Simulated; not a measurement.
# Sc: stress in a strained cell

Sc is deformed so: equal xx and yy strain of -2 %. What stress and forces result, by LAPW, PAW and all-electron datasets made for the crystal?

Program: an electronic-structure code. Level of theory: DFT PBEsol, scalar-relativistic. These are calculated values, not measurements.

**1. The starting structure**

Symmetry: Fm-3m, No. 225, cubic system. The conventional cell has a = 4.541 Å, b = 4.541 Å, c = 4.541 Å, α = 90.00°, β = 90.00°, γ = 90.00°. Around Sc (site symmetry m-3m) lie 12 Sc at 3.21 Å.

Structure file:

```
Sc
1.0
     0.00000    2.27050    2.27050
     2.27050    0.00000    2.27050
     2.27050    2.27050    0.00000
Sc
1
Direct
  0.00000 0.00000 0.00000
```

**2. After the deformation**

Space group Fm-3m before, I4/mmm after.

**3. Full-potential LAPW**

File input.yaml:

```yaml
crystal:
  lattice:
    - [0.0, 2.22509, 2.2705]
    - [2.22509, 0.0, 2.2705]
    - [2.22509, 2.22509, 0.0]
  atoms:
    - { symbol: Sc, position: [0.0, 0.0, 0.0] }
kpoints:
  mp_grid: { grid: [12, 12, 12] }
  band_path:
    path:
      - [0.0, 0.0, 0.0]
      - [0.0, 0.5, 0.5]
      - [0.25, 0.75, 0.5]
      - [0.0, 0.5, 0.0]
      - [0.0, 0.0, 0.0]
      - [0.5, 0.5, 0.0]
      - [0.37005, 0.62995, 0.0]
      - [-0.37005, 0.37005, 0.0]
      - [0.0, 0.0, 0.0]
    npoints: 5
scf:
  occupations: { method: fermi_dirac, width: 0.03 }
hamiltonian:
  xc: pbesol
  pseudopotentials: { kind: all_electron, lapw: { basis_error: 0.00025 } }
output:
  forces: true
  stress: true
  eigenvalues: true
```

Command:

```
$ dft run input.yaml --threads 1 --pin off --max-ram 3072MiB --backend cpu --events-out ev --progress --plain --runs-dir out
```

The program printed, shortened:

```text
LAPW: plane waves up to 7.394 Å⁻¹, error target 2.5e-4 eV per atom; small_component_spin mean_spin; Sc in spheres of 1.573 Å, 11 of its electrons in bands, Dirac shells []
[...]
Pseudopotentials: kind: all_electron
Pseudopotential: Sc, LAPW, valence charge 11, Koelling and Harmon's equation, gaussian nucleus
Functional definition: PBEsol
[...]
Crystal: 1 atoms, lattice volume = 22.483 Å³
Basis set: ecut = 208.2799460883148 eV, 169 PW (Γ), exchange–correlation at level 2
Bands: 10, of which v1, the nominal top of the filled ones, is band 6 counted from 1 (5 counted from 0)
Symmetry: 16 space group operations
Space group: I4/mmm (ITA 139), of the structure as read, at distance tolerance 2.8e-5 Å
k-points: 163 of 1728
[...]
SCF iter   1: F=—  HF=-20771.113619 eV  |F-HF|=—  |Δ(HF+E_count)|=         —  Δρ=1.08e-2  dr2=2.49e-2  ethr=2.24e-4  ⟨swp⟩=3.0  Hψ=12326  notcnv=0
[...]
SCF iter   6: F=-20771.070859 eV  HF=-20771.070859 eV  |F-HF|=1.13e-10  |Δ(HF+E_count)|=   4.73e-8  Δρ=5.26e-7  dr2=5.25e-11  ethr=2.54e-10  ⟨swp⟩=2.6  Hψ=4827  notcnv=0
[...]
NSCF: frozen V_eff on 41 k-points
SCF converged after 6 iterations
Free energy (F): -20771.070859 eV
[...]
E sigma→0 (E₀):  -20771.068306 eV
Entropy (-TS):   -0.005106 eV (-5.106 meV/atom)
Fermi energy:    10.646751 eV
[...]
--- Forces (eV/Å), atoms counted from 1 ---
  atom   1  Sc    -0.00000000     0.00000000    -0.00000000
[...]
--- Stress (GPa, compression-positive) ---
        3.063385       0.000000       0.000000
        0.000000       3.063385       0.000000
        0.000000       0.000000       2.362898
  P = ⅓ Tr σ = 2.8299 GPa (28.299 kbar)
--- Band table (eV; the first three rows and the last of 163) ---
  k-point 0: bands = ["-38.3404", "-16.7787", "-16.7777", "-16.7777", "5.2872", "12.2500", "12.3956", "12.3956", "13.8183", "13.9939"]
[...]
```

It took 5.4 s on 1 thread of Intel Xeon 6975P-C (Granite Rapids), shared host; peak memory 0.32 GiB.

Read from it: pressure 2.83 GPa; no gap.

**4. PAW on the default files**

File input.yaml:

```yaml
crystal:
  lattice:
    - [0.0, 2.22509, 2.2705]
    - [2.22509, 0.0, 2.2705]
    - [2.22509, 2.22509, 0.0]
  atoms:
    - { symbol: Sc, position: [0.0, 0.0, 0.0] }
kpoints:
  mp_grid: { grid: [12, 12, 12] }
scf:
  occupations: { method: fermi_dirac, width: 0.03 }
hamiltonian:
  xc: pbesol
  pseudopotentials: { kind: paw }
output:
  forces: true
  stress: true
  eigenvalues: true
  efg: { contact_densities: true }
```

Command:

```
$ dft run input.yaml --threads 1 --pin off --max-ram 3072MiB --backend cpu --events-out ev --progress --plain --runs-dir out
```

The program printed, shortened:

```text
[...]
Pseudopotentials: kind: paw
Pseudopotential: Sc, paw, valence charge 11, recommended cutoff 420 eV (normal)
[... 1 set-up line as earlier in the session ...]
[...]
Crystal: 1 atoms, lattice volume = 22.483 Å³
Basis set: ecut = 420 eV, 427 PW (Γ), exchange–correlation on 48×48×48 points (8 copies of the dense FFT grid, shifted against one another)
Bands: 10, of which v1, the nominal top of the filled ones, is band 6 counted from 1 (5 counted from 0)
[... 2 set-up lines as earlier in the session ...]
k-points: 163 of 1728
[...]
SCF iter   1: F=—  HF=-2111.316257 eV  |F-HF|=—  |Δ(HF+E_count)|=         —  Δρ=3.78e-3  dr2=2.26e-3  ethr=1.77e-3  ⟨swp⟩=4.4  Hψ=8471  notcnv=0
[...]
SCF iter   6: F=-2111.315134 eV  HF=-2111.315134 eV  |F-HF|=2.73e-12  |Δ(HF+E_count)|=  7.02e-10  Δρ=3.16e-7  dr2=1.30e-11  ethr=1.99e-11  ⟨swp⟩=1.2  Hψ=4784  notcnv=0
[...]
SCF converged after 6 iterations
Free energy (F): -2111.315134 eV
[...]
E sigma→0 (E₀):  -2111.312584 eV
Entropy (-TS):   -0.005099 eV (-5.099 meV/atom)
Fermi energy:    10.305393 eV
[...]
--- Forces (eV/Å), atoms counted from 1 ---
  atom   1  Sc     0.00000000     0.00000000     0.00000000
[...]
--- Stress (GPa, compression-positive) ---
        3.067894       0.000000       0.000000
        0.000000       3.067894       0.000000
        0.000000       0.000000       2.367009
  P = ⅓ Tr σ = 2.8343 GPa (28.343 kbar)
--- PAW observables at the nuclei: V_zz in 10²¹ V/m², potentials from the cell's mean, atoms counted from 1 ---
  atom   1  Sc V_zz =    -0.113180   η = 0.0000   by run symmetry: allowed
            electrostatic potential = -2369.627782 V   contact ρ = 48433.770510 e/Å³
--- Band table (eV; the first three rows and the last of 163) ---
  k-point 0: bands = ["-38.6799", "-17.1200", "-17.1190", "-17.1190", "4.9454", "11.9096", "12.0551", "12.0551", "13.4783", "13.6540"]
[...]
```

Wall time 1.7 s (1 thread of Intel Xeon 6975P-C (Granite Rapids), shared host); peak memory 0.38 GiB.

This run gives: pressure 2.83 GPa; no gap; Vzz Sc -0.11 (η = 0.00) (10²¹ V/m²).

**5. All-electron PAW on datasets made for the crystal**

Changes to input.yaml since step 4:

```diff
@@ -13,3 +13,3 @@
   xc: pbesol
-  pseudopotentials: { kind: paw }
+  pseudopotentials: { kind: all_electron, datasets: crystal }
 output:
```

Command:

```
$ dft run input.yaml --threads 1 --pin off --max-ram 3072MiB --backend cpu --events-out ev --progress --plain --runs-dir out
```

The program printed, shortened:

```text
[...]
band count auto-derived: 11 (N_el = 11.0; filled up to band 6; 10 by the electrons, moments and atoms)
[...]
[... 1 set-up line as earlier in the session ...]
Pseudopotential: Sc, paw, valence charge 11, recommended cutoff 220 eV (normal), Koelling and Harmon's equation, gaussian nucleus
[... 1 set-up line as earlier in the session ...]
[...]
Crystal: 1 atoms, lattice volume = 22.483 Å³
Basis set: ecut = 220 eV, 169 PW (Γ), exchange–correlation on 32×32×32 points (8 copies of the dense FFT grid, shifted against one another)
Bands: 11, of which v1, the nominal top of the filled ones, is band 6 counted from 1 (5 counted from 0)
[... 2 set-up lines as earlier in the session ...]
k-points: 163 of 1728
[...]
In the spheres:  the bands' charges fall short by 5.3e-7 e at most (sound up to 1e-3)
Fermi energy:    10.646824 eV
[...]
  The terms above E_closure are by the made datasets' own strengths, without shells solved beside the bands.
--- Forces (eV/Å), atoms counted from 1 ---
  atom   1  Sc     0.00000000     0.00000000     0.00000000
[...]
--- Stress (GPa, compression-positive) ---
        3.063703       0.000000       0.000000
        0.000000       3.063703       0.000000
        0.000000       0.000000       2.363286
  P = ⅓ Tr σ = 2.8302 GPa (28.302 kbar)
--- PAW observables at the nuclei: V_zz in 10²¹ V/m², potentials from the cell's mean, atoms counted from 1 ---
  atom   1  Sc V_zz =    -0.115559   η = 0.0000   by run symmetry: allowed
            electrostatic potential = -2368.238006 V   contact ρ = 48479.144839 e/Å³
--- Band table (eV; the first three rows and the last of 163) ---
  k-point 0: bands = ["-38.3402", "-16.7784", "-16.7775", "-16.7775", "5.2872", "12.2501", "12.3957", "12.3957", "13.8184"]
[...]
```

Run time: 3.7 s. Hardware: 1 thread of Intel Xeon 6975P-C (Granite Rapids), shared host; peak memory 0.35 GiB.

This run gives: pressure 2.83 GPa; no gap; Vzz Sc -0.12 (η = 0.00) (10²¹ V/m²).

**6. Side by side**

Stress (GPa, compression positive):

```csv
method,xx,yy,zz,yz,xz,xy
LAPW,3.06,3.06,2.36,0.00,0.00,0.00
PAW,3.07,3.07,2.37,0.00,0.00,0.00
crystal datasets,3.06,3.06,2.36,0.00,0.00,0.00
```

| method | pressure (GPa) | Vzz Sc (10²¹ V/m²) | SCF cycles, all passes |
| --- | --- | --- | --- |
| LAPW | 2.83 | – | 6 |
| PAW | 2.83 | -0.11 | 6 |
| crystal datasets | 2.83 | -0.12 | 7 |

**7. Summary of results**

```
                                 quantity                                           value
                                 pressure  LAPW 2.83, PAW 2.83, crystal datasets 2.83 GPa
largest shear or deviatoric stress (LAPW)                                        0.47 GPa
```

What this shows: The largest part of the stress beyond the pressure is 0.47 GPa in size, in the zz component. No run of the undeformed cell stands beside it, so the pressure holds what the given cell had before the change. PAW: stress within 0.01 GPa of LAPW. Crystal datasets: stress within 0.01 GPa of LAPW.
